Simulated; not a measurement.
**C3H6OSn: single points with varied inputs**

Aim: run C3H6OSn under a spread of inputs, and see what each costs and gives.

Computed with an electronic-structure code, Gaussian basis. Level: the settings change from run to run.

**1. The geometry**

The geometry comes from an earlier relaxation with PBE0-D4 in a triple-zeta def2 set; it is a stationary point, not always the lowest conformer. Sn takes a core potential in def2 sets; no spin-orbit term is included.

SMILES `C#[C][SnH2][O]C`, 11 atoms, charge 0, spin multiplicity 1.

Atoms are counted from 1 here; the program's logs count them from 0.

Bond lengths: C1–C2 1.207 Å, C1–H6 1.066 Å, C2–Sn3 2.083 Å, Sn3–O4 1.960 Å, Sn3–H7 1.704 Å, Sn3–H8 1.694 Å, O4–C5 1.406 Å, C5–H9 1.094 Å, C5–H10 1.099 Å, C5–H11 1.098 Å. Angles: C2–C1–H6 179.9°, C1–C2–Sn3 179.6°, C2–Sn3–O4 106.4°, C2–Sn3–H7 108.9°, C2–Sn3–H8 111.6°, O4–Sn3–H7 108.8°, O4–Sn3–H8 104.9°, H7–Sn3–H8 115.8°, Sn3–O4–C5 119.2°, O4–C5–H9 108.1°, O4–C5–H10 112.4°, O4–C5–H11 112.4°, H9–C5–H10 107.7°, H9–C5–H11 107.9°, H10–C5–H11 108.0°.

**2. B2PLYP/def2-TZVPD**

This run has multiplicity 3, a point charge of -1.00 e beside it.

Contents of in.yaml:

```yaml
crystal:
  periodic: [false, false, false]
  atoms:
    - {symbol: C, position_ang: [-1.891554, 0.582939, 1.991301]}
    - {symbol: C, position_ang: [-0.939713, 0.001856, 1.530588]}
    - {symbol: Sn, position_ang: [0.704853, -0.990472, 0.725111]}
    - {symbol: O, position_ang: [0.561298, -0.810735, -1.221215]}
    - {symbol: C, position_ang: [0.429535, 0.470508, -1.784002]}
    - {symbol: H, position_ang: [-2.734456, 1.094758, 2.397129]}
    - {symbol: H, position_ang: [2.128415, -0.211013, 1.244570]}
    - {symbol: H, position_ang: [0.630182, -2.657798, 1.014127]}
    - {symbol: H, position_ang: [0.322442, 0.357187, -2.866665]}
    - {symbol: H, position_ang: [1.309853, 1.102559, -1.599188]}
    - {symbol: H, position_ang: [-0.455556, 1.003210, -1.411156]}
basis:
  gaussian: {orbitals: def2-TZVPD, point_charges: [{charge: -1.00, position_ang: [6.314, -0.457, 0.684]}]}
magnetization: {spin_polarized: true, initial_magnetization: 2}
hamiltonian: {xc: {name: B2PLYP}}
output: {forces: true}
```

The run is started by

```console
> dft run in.yaml --threads 4 --pin off --events-out ev --progress --plain --max-ram 10444MiB
```

Standard output, shortened:

```text
Functional definition: B2PLYP
  name "B2PLYP"
  cite "Grimme, J. Chem. Phys. 124, 034108 (2006) doi:10.1063/1.2148954"
  cite "Becke, Phys. Rev. A 38, 3098 (1988) doi:10.1103/PhysRevA.38.3098"
  cite "Lee, Yang & Parr, Phys. Rev. B 37, 785 (1988) doi:10.1103/PhysRevB.37.785"
[...]
1912 factors; integrals over basis functions are off by at most 1.0e-3 eV
[...]
mean field -11062.99535018 eV, -406.5575803516 hartree, gradient 2.2e-6 eV, S^2 2.010533; 6 other end points of the search recorded, 0 dependent functions left out
8 core orbitals not correlated: weight in the atoms' cores, before any rotation towards them, 1.000 or more for the frozen orbitals, at most 0.000 for the correlated occupied ones
reference -11062.99556194 eV, -406.5575881334 hartree; 20, 18 occupied and 233, 235 virtual orbitals, 1912 factors
second order -32.32163602 eV of doubles, -0.00000000 eV of singles
[...]
Total energy: -11071.72240366 eV, -406.8782936516 hartree
Atom 0 at    -1.891554     0.582939     1.991301 Å, force    -8.839089     5.381068     4.223376 eV/Å
Atom 1 at    -0.939713     0.001856     1.530588 Å, force     8.514887    -5.302134    -4.011375 eV/Å
Atom 2 at     0.704853    -0.990472     0.725111 Å, force     0.691506     0.018570     0.734122 eV/Å
Atom 3 at     0.561298    -0.810735    -1.221215 Å, force    -0.176089    -0.246990    -0.561437 eV/Å
Atom 4 at     0.429535     0.470508    -1.784002 Å, force     0.095188     0.275095    -0.197990 eV/Å
Atom 5 at    -2.734456     1.094758     2.397129 Å, force     0.177578    -0.088731    -0.080421 eV/Å
Atom 6 at     2.128415    -0.211013     1.244570 Å, force    -0.196196    -0.001166    -0.055132 eV/Å
Atom 7 at     0.630182    -2.657798     1.014127 Å, force    -0.153908     0.003688    -0.092299 eV/Å
Atom 8 at     0.322442     0.357187    -2.866665 Å, force     0.002707     0.019901     0.034458 eV/Å
Atom 9 at     1.309853     1.102559    -1.599188 Å, force    -0.065871    -0.060906    -0.002609 eV/Å
Atom 10 at    -0.455556     1.003210    -1.411156 Å, force     0.003322     0.001293    -0.007469 eV/Å
Dipole moment:     0.179281     0.204168     0.326215 e Å
```

Run time: 78 s. Hardware: 4 threads of Intel Xeon 6975P-C, shared host; peak memory 1.5 GiB.

Largest force 11.177 eV/Å, dipole 2.04 D, ⟨S²⟩ 2.011.

**3. r2SCAN/ANO-RCC-VTZP**

This run has charge -1, multiplicity 2, restricted open-shell orbitals, atoms shaken by 0.15 Å, finite nuclei, relativity set to none.

Contents of in.yaml:

```yaml
crystal:
  periodic: [false, false, false]
  atoms:
    - {symbol: C, position_ang: [-1.844271, 0.654959, 1.834452]}
    - {symbol: C, position_ang: [-0.930149, -0.161935, 1.332104]}
    - {symbol: Sn, position_ang: [0.514097, -0.782174, 0.809191]}
    - {symbol: O, position_ang: [0.481433, -0.830008, -1.215536]}
    - {symbol: C, position_ang: [0.414661, 0.608697, -1.743514]}
    - {symbol: H, position_ang: [-2.882326, 1.048079, 2.181483]}
    - {symbol: H, position_ang: [2.060000, 0.072345, 1.192119]}
    - {symbol: H, position_ang: [0.875718, -2.504377, 0.599644]}
    - {symbol: H, position_ang: [0.271746, 0.466155, -2.624217]}
    - {symbol: H, position_ang: [1.035907, 1.360079, -1.537925]}
    - {symbol: H, position_ang: [-0.330725, 0.963205, -1.482166]}
basis:
  gaussian: {orbitals: ANO-RCC-VTZP, nuclear_model: gaussian}
total_charge: -1
magnetization: {spin_polarized: false, initial_magnetization: 1}
hamiltonian: {xc: {name: r2SCAN}, pseudopotentials: {relativity: none}}
output: {forces: true}
```

The command is unchanged.

Standard output, shortened:

```text
Functional definition: r2SCAN
  name "r2SCAN"
  cite "Furness, Kaplan, Ning, Perdew & Sun, J. Phys. Chem. Lett. 11, 8208 (2020) doi:10.1021/acs.jpclett.0c02405"
  cite "Furness, Kaplan, Ning, Perdew & Sun, J. Phys. Chem. Lett. 11, 9248 (2020) doi:10.1021/acs.jpclett.0c03077"
  parent r2scan
[...]
1833 factors; their error is unknown
[...]
a density is far from that of the atoms, so the factors are made again for it
1985 factors; integrals over basis functions are off by at most 1.0e-3 eV
mean field -164573.37197171 eV, -6047.9598681223 hartree, gradient 7.3e-6 eV, S^2 0.750000; 0 other end points of the search recorded, 0 dependent functions left out
[...]
reference -164573.37205709 eV, -6047.9598712598 hartree; 42, 41 occupied and 230, 231 virtual orbitals, 1985 factors
WARN: the results are in doubt because the basis set is contracted for relativity, which is off
Total energy: -164573.37205709 eV, -6047.9598712598 hartree
[...]
Atom 1 at    -0.930149    -0.161935     1.332104 Å, force    51.217369   -17.295260   -17.129312 eV/Å
Atom 2 at     0.514097    -0.782174     0.809191 Å, force   -53.822249    20.833074    18.777652 eV/Å
Atom 3 at     0.481433    -0.830008    -1.215536 Å, force     1.100532     3.976021     1.380926 eV/Å
Atom 4 at     0.414661     0.608697    -1.743514 Å, force     9.051481    -9.159745     4.469024 eV/Å
Atom 5 at    -2.882326     1.048079     2.181483 Å, force     2.810581    -0.740551    -0.550635 eV/Å
Atom 6 at     2.060000     0.072345     1.192119 Å, force    -0.850270    -1.154172    -0.955617 eV/Å
Atom 7 at     0.875718    -2.504377     0.599644 Å, force     0.495684     1.479226    -0.188641 eV/Å
Atom 8 at     0.271746     0.466155    -2.624217 Å, force    -0.529640    -2.007634   -10.477226 eV/Å
Atom 9 at     1.035907     1.360079    -1.537925 Å, force     4.047559     2.096517     1.256576 eV/Å
Atom 10 at    -0.330725     0.963205    -1.482166 Å, force   -13.252117     5.554421     5.004008 eV/Å
Dipole moment:     0.001009     0.354389    -0.004377 e Å
In doubt: the basis set is contracted for relativity, which is off
```

It took 1.8 min on 4 threads of Intel Xeon 6975P-C, shared host; peak memory 1.6 GiB.

Largest force 60.691 eV/Å. The log holds a warning on this run.

**4. r2SCAN/STO-3G**

Set apart from the defaults: D4 dispersion.

Contents of in.yaml:

```yaml
crystal:
  periodic: [false, false, false]
  atoms:
    - {symbol: C, position_ang: [-1.891554, 0.582939, 1.991301]}
    - {symbol: C, position_ang: [-0.939713, 0.001856, 1.530588]}
    - {symbol: Sn, position_ang: [0.704853, -0.990472, 0.725111]}
    - {symbol: O, position_ang: [0.561298, -0.810735, -1.221215]}
    - {symbol: C, position_ang: [0.429535, 0.470508, -1.784002]}
    - {symbol: H, position_ang: [-2.734456, 1.094758, 2.397129]}
    - {symbol: H, position_ang: [2.128415, -0.211013, 1.244570]}
    - {symbol: H, position_ang: [0.630182, -2.657798, 1.014127]}
    - {symbol: H, position_ang: [0.322442, 0.357187, -2.866665]}
    - {symbol: H, position_ang: [1.309853, 1.102559, -1.599188]}
    - {symbol: H, position_ang: [-0.455556, 1.003210, -1.411156]}
basis:
  gaussian: {orbitals: STO-3G}
hamiltonian: {xc: {name: r2SCAN}, dispersion: d4}
output: {forces: true}
```

Launched as before.

Standard output, shortened:

```text
Functional definition: r2SCAN
  name "r2SCAN"
  cite "Furness, Kaplan, Ning, Perdew & Sun, J. Phys. Chem. Lett. 11, 8208 (2020) doi:10.1021/acs.jpclett.0c02405"
  cite "Furness, Kaplan, Ning, Perdew & Sun, J. Phys. Chem. Lett. 11, 9248 (2020) doi:10.1021/acs.jpclett.0c03077"
  parent r2scan
[...]
731 factors; integrals over basis functions are off by at most 3.3e-5 eV
[...]
mean field -167514.65448804 eV, -6156.0500069244 hartree, gradient 1.1e-5 eV, S^2 0.000000; 0 other end points of the search recorded, 0 dependent functions left out
[...]
reference -167514.65449514 eV, -6156.0500071854 hartree; 41, 41 occupied and 12, 12 virtual orbitals, 731 factors
Total energy: -167514.71175089 eV, -6156.0521112953 hartree
Atom 0 at    -1.891554     0.582939     1.991301 Å, force     0.071107    -0.050461    -0.050793 eV/Å
Atom 1 at    -0.939713     0.001856     1.530588 Å, force     1.456002    -0.878020    -0.557703 eV/Å
Atom 2 at     0.704853    -0.990472     0.725111 Å, force    -0.299130     0.528262     0.635290 eV/Å
Atom 3 at     0.561298    -0.810735    -1.221215 Å, force     0.140655    -2.426459     0.370194 eV/Å
Atom 4 at     0.429535     0.470508    -1.784002 Å, force     0.030398     0.707714     0.443745 eV/Å
Atom 5 at    -2.734456     1.094758     2.397129 Å, force    -0.516611     0.316329     0.239642 eV/Å
Atom 6 at     2.128415    -0.211013     1.244570 Å, force    -0.815082    -0.496684    -0.165956 eV/Å
Atom 7 at     0.630182    -2.657798     1.014127 Å, force     0.091376     0.988512    -0.197585 eV/Å
Atom 8 at     0.322442     0.357187    -2.866665 Å, force    -0.074011     0.001263    -0.705903 eV/Å
Atom 9 at     1.309853     1.102559    -1.599188 Å, force     0.423534     0.677123    -0.051845 eV/Å
Atom 10 at    -0.455556     1.003210    -1.411156 Å, force    -0.508238     0.632421     0.040915 eV/Å
Dipole moment:     0.150750     0.009537     0.126191 e Å
```

It took 1.2 s on 4 threads of Intel Xeon 6975P-C, shared host.

Largest force 2.459 eV/Å, dipole 0.95 D.

**5. rPW86-PBE/def2-SVPD**

This run has coordinates scaled by 0.96, D3(BJ) dispersion, the search for lower states set to off.

Contents of in.yaml:

```yaml
crystal:
  periodic: [false, false, false]
  atoms:
    - {symbol: C, position_ang: [-1.815891, 0.559622, 1.911649]}
    - {symbol: C, position_ang: [-0.902124, 0.001782, 1.469364]}
    - {symbol: Sn, position_ang: [0.676659, -0.950853, 0.696107]}
    - {symbol: O, position_ang: [0.538846, -0.778306, -1.172367]}
    - {symbol: C, position_ang: [0.412353, 0.451687, -1.712642]}
    - {symbol: H, position_ang: [-2.625078, 1.050968, 2.301244]}
    - {symbol: H, position_ang: [2.043278, -0.202573, 1.194787]}
    - {symbol: H, position_ang: [0.604975, -2.551486, 0.973562]}
    - {symbol: H, position_ang: [0.309544, 0.342900, -2.751998]}
    - {symbol: H, position_ang: [1.257458, 1.058457, -1.535221]}
    - {symbol: H, position_ang: [-0.437333, 0.963081, -1.354710]}
basis:
  gaussian: {orbitals: def2-SVPD}
hamiltonian: {xc: {name: rPW86-PBE}, dispersion: d3bj}
scf: {lower_state_search: off}
```

Launched as before.

Standard output, shortened:

```text
Functional definition: rPW86-PBE
  name "rPW86-PBE"
  cite "Murray, Lee & Langreth, J. Chem. Theory Comput. 5, 2754 (2009) doi:10.1021/ct900365q"
  cite "Perdew, Burke & Ernzerhof, Phys. Rev. Lett. 77, 3865 (1996) doi:10.1103/PhysRevLett.77.3865"
  parent pbe
[...]
1429 factors; their error is unknown
[...]
mean field -11096.74978126 eV, -407.7980328142 hartree, gradient 6.9e-6 eV, S^2 0.000000; 0 other end points of the search recorded, 0 dependent functions left out
reference -11096.74991873 eV, -407.7980378661 hartree; 27, 27 occupied and 136, 136 virtual orbitals, 1429 factors
Total energy: -11096.98407208 eV, -407.8066428431 hartree
Checks for a lower state left out: stability, starts, cluster_reference, orbital_swaps, neighbouring_geometries, increment
```

Run time: 2 s. Hardware: 4 threads of Intel Xeon 6975P-C, shared host.

**6. LC-wPBE/STO-3G**

Set apart from the defaults: charge +1, multiplicity 2, atoms shaken by 0.15 Å.

Contents of in.yaml:

```yaml
crystal:
  periodic: [false, false, false]
  atoms:
    - {symbol: C, position_ang: [-1.835488, 0.540410, 1.898322]}
    - {symbol: C, position_ang: [-0.980306, 0.049640, 1.650387]}
    - {symbol: Sn, position_ang: [0.921453, -1.203164, 1.005317]}
    - {symbol: O, position_ang: [0.546361, -1.002052, -1.068879]}
    - {symbol: C, position_ang: [0.233256, 0.475231, -1.916370]}
    - {symbol: H, position_ang: [-2.885777, 1.250760, 2.418933]}
    - {symbol: H, position_ang: [2.240569, -0.223580, 1.132142]}
    - {symbol: H, position_ang: [0.665690, -2.302205, 1.027142]}
    - {symbol: H, position_ang: [0.450540, 0.391524, -2.735174]}
    - {symbol: H, position_ang: [1.585997, 0.876288, -1.599805]}
    - {symbol: H, position_ang: [-0.593534, 0.829972, -1.361800]}
basis:
  gaussian: {orbitals: STO-3G}
total_charge: 1
magnetization: {spin_polarized: true, initial_magnetization: 1}
hamiltonian: {xc: {name: LC-wPBE}}
```

Same command.

Standard output, shortened:

```text
Functional definition: LC-wPBE
  name "LC-wPBE"
  cite "Vydrov & Scuseria, J. Chem. Phys. 125, 234109 (2006) doi:10.1063/1.2409292"
  cite "Heyd & Scuseria, J. Chem. Phys. 120, 7274 (2004) doi:10.1063/1.1668634"
  cite "Ernzerhof & Perdew, J. Chem. Phys. 109, 3313 (1998) doi:10.1063/1.476928"
  cite "Perdew, Burke & Ernzerhof, Phys. Rev. Lett. 77, 3865 (1996) doi:10.1103/PhysRevLett.77.3865"
  parent pbe
[...]
728 factors; integrals over basis functions are off by at most 4.2e-5 eV
230 factors; integrals over basis functions are off by at most 4.7e-6 eV
[...]
mean field -167471.50781511 eV, -6154.4643959401 hartree, gradient 1.6e-5 eV, S^2 0.758128; 2 other end points of the search recorded, 0 dependent functions left out
reference -167471.50781511 eV, -6154.4643959403 hartree; 41, 40 occupied and 12, 13 virtual orbitals, 728 factors
Total energy: -167471.50781511 eV, -6154.4643959403 hartree
```

Run time: 1.8 s. Hardware: 4 threads of Intel Xeon 6975P-C, shared host.

⟨S²⟩ 0.758.

**7. revPBE/x2c-TZVPPall**

Options: multiplicity 3, high accuracy.

Contents of in.yaml:

```yaml
crystal:
  periodic: [false, false, false]
  atoms:
    - {symbol: C, position_ang: [-1.891554, 0.582939, 1.991301]}
    - {symbol: C, position_ang: [-0.939713, 0.001856, 1.530588]}
    - {symbol: Sn, position_ang: [0.704853, -0.990472, 0.725111]}
    - {symbol: O, position_ang: [0.561298, -0.810735, -1.221215]}
    - {symbol: C, position_ang: [0.429535, 0.470508, -1.784002]}
    - {symbol: H, position_ang: [-2.734456, 1.094758, 2.397129]}
    - {symbol: H, position_ang: [2.128415, -0.211013, 1.244570]}
    - {symbol: H, position_ang: [0.630182, -2.657798, 1.014127]}
    - {symbol: H, position_ang: [0.322442, 0.357187, -2.866665]}
    - {symbol: H, position_ang: [1.309853, 1.102559, -1.599188]}
    - {symbol: H, position_ang: [-0.455556, 1.003210, -1.411156]}
basis:
  gaussian: {orbitals: x2c-TZVPPall}
magnetization: {spin_polarized: true, initial_magnetization: 2}
hamiltonian: {xc: {name: revPBE}}
accuracy: high
output: {forces: true}
```

Launched as before.

Standard output, shortened:

```text
Functional definition: revPBE
  name "revPBE"
  cite "Zhang & Yang, Phys. Rev. Lett. 80, 890 (1998) doi:10.1103/PhysRevLett.80.890"
  cite "Perdew, Burke & Ernzerhof, Phys. Rev. Lett. 77, 3865 (1996) doi:10.1103/PhysRevLett.77.3865"
[...]
4702 factors; integrals over basis functions are off by at most 3.7e-8 eV
[...]
mean field -173322.24531052 eV, -6369.4750331241 hartree, gradient 9.2e-8 eV, S^2 2.004007; 10 other end points of the search recorded, 0 dependent functions left out
[...]
reference -173322.24531613 eV, -6369.4750333303 hartree; 42, 40 occupied and 226, 228 virtual orbitals, 4702 factors
Total energy: -173322.24531613 eV, -6369.4750333303 hartree
Relativity: scalar
Atom 0 at    -1.891554     0.582939     1.991301 Å, force    -5.028504     3.088075     2.444124 eV/Å
Atom 1 at    -0.939713     0.001856     1.530588 Å, force     5.323089    -3.143903    -2.140838 eV/Å
Atom 2 at     0.704853    -0.990472     0.725111 Å, force    -0.303471    -0.311862     3.445386 eV/Å
Atom 3 at     0.561298    -0.810735    -1.221215 Å, force     0.189047     0.247904    -3.319740 eV/Å
Atom 4 at     0.429535     0.470508    -1.784002 Å, force    -0.340685    -0.243060    -0.735365 eV/Å
Atom 5 at    -2.734456     1.094758     2.397129 Å, force    -0.157666     0.087780    -0.022051 eV/Å
Atom 6 at     2.128415    -0.211013     1.244570 Å, force     0.181082     0.148051     0.036715 eV/Å
Atom 7 at     0.630182    -2.657798     1.014127 Å, force    -0.009989    -0.203130    -0.036540 eV/Å
Atom 8 at     0.322442     0.357187    -2.866665 Å, force     0.111989    -0.006292    -0.278058 eV/Å
Atom 9 at     1.309853     1.102559    -1.599188 Å, force     0.222742     0.146626     0.186088 eV/Å
Atom 10 at    -0.455556     1.003210    -1.411156 Å, force    -0.187633     0.189811     0.420279 eV/Å
Dipole moment:    -0.009759     0.321113    -0.218211 e Å
```

Wall time 59 s (4 threads of Intel Xeon 6975P-C, shared host); peak memory 2.2 GiB.

Largest force 6.542 eV/Å, dipole 1.87 D, ⟨S²⟩ 2.004.

**8. B3LYP/def2-mTZVP**

Options: D3(BJ) with three-body dispersion, the search for lower states set to full.

in.yaml, as its differences from that of step 7:

```diff
@@ -15,6 +15,5 @@
 basis:
-  gaussian: {orbitals: x2c-TZVPPall}
-magnetization: {spin_polarized: true, initial_magnetization: 2}
-hamiltonian: {xc: {name: revPBE}}
-accuracy: high
+  gaussian: {orbitals: def2-mTZVP}
+hamiltonian: {xc: {name: B3LYP}, dispersion: d3bjatm}
+scf: {lower_state_search: full}
 output: {forces: true}
```

The command is unchanged.

Standard output, shortened:

```text
Functional definition: B3LYP
  name "B3LYP"
  cite "Stephens, Devlin, Chabalowski & Frisch, J. Phys. Chem. 98, 11623 (1994) doi:10.1021/j100096a001"
  cite "Becke, Phys. Rev. A 38, 3098 (1988) doi:10.1103/PhysRevA.38.3098"
  cite "Lee, Yang & Parr, Phys. Rev. B 37, 785 (1988) doi:10.1103/PhysRevB.37.785"
  cite "Vosko, Wilk & Nusair, Can. J. Phys. 58, 1200 (1980) doi:10.1139/p80-159"
[...]
1389 factors; integrals over basis functions are off by at most 1.1e-3 eV
[...]
mean field -11088.59473688 eV, -407.4983404608 hartree, gradient 7.8e-6 eV, S^2 0.000000; 0 other end points of the search recorded, 0 dependent functions left out
[...]
reference -11088.59505890 eV, -407.4983522949 hartree; 27, 27 occupied and 108, 108 virtual orbitals, 1389 factors
Total energy: -11088.99598954 eV, -407.5130862241 hartree
Atom 0 at    -1.891554     0.582939     1.991301 Å, force    -0.125810     0.077022     0.061728 eV/Å
Atom 1 at    -0.939713     0.001856     1.530588 Å, force    -0.183420     0.110307     0.113865 eV/Å
Atom 2 at     0.704853    -0.990472     0.725111 Å, force     0.193232    -0.159640     0.390793 eV/Å
Atom 3 at     0.561298    -0.810735    -1.221215 Å, force    -0.003371    -0.317676    -0.400933 eV/Å
Atom 4 at     0.429535     0.470508    -1.784002 Å, force    -0.052782     0.401837    -0.231328 eV/Å
Atom 5 at    -2.734456     1.094758     2.397129 Å, force     0.057062    -0.034842    -0.030658 eV/Å
Atom 6 at     2.128415    -0.211013     1.244570 Å, force     0.106613     0.050262     0.058988 eV/Å
Atom 7 at     0.630182    -2.657798     1.014127 Å, force    -0.000002    -0.124742     0.032665 eV/Å
Atom 8 at     0.322442     0.357187    -2.866665 Å, force     0.002779     0.013814     0.033776 eV/Å
Atom 9 at     1.309853     1.102559    -1.599188 Å, force    -0.025331    -0.006211    -0.009037 eV/Å
Atom 10 at    -0.455556     1.003210    -1.411156 Å, force     0.031029    -0.010132    -0.019858 eV/Å
Dipole moment:     0.005630     0.155216     0.238380 e Å
```

Run time: 2.4 s. Hardware: 4 threads of Intel Xeon 6975P-C, shared host; peak memory 0.35 GiB.

Largest force 0.512 eV/Å, dipole 1.37 D.

(Continued in part 2 of 2.)
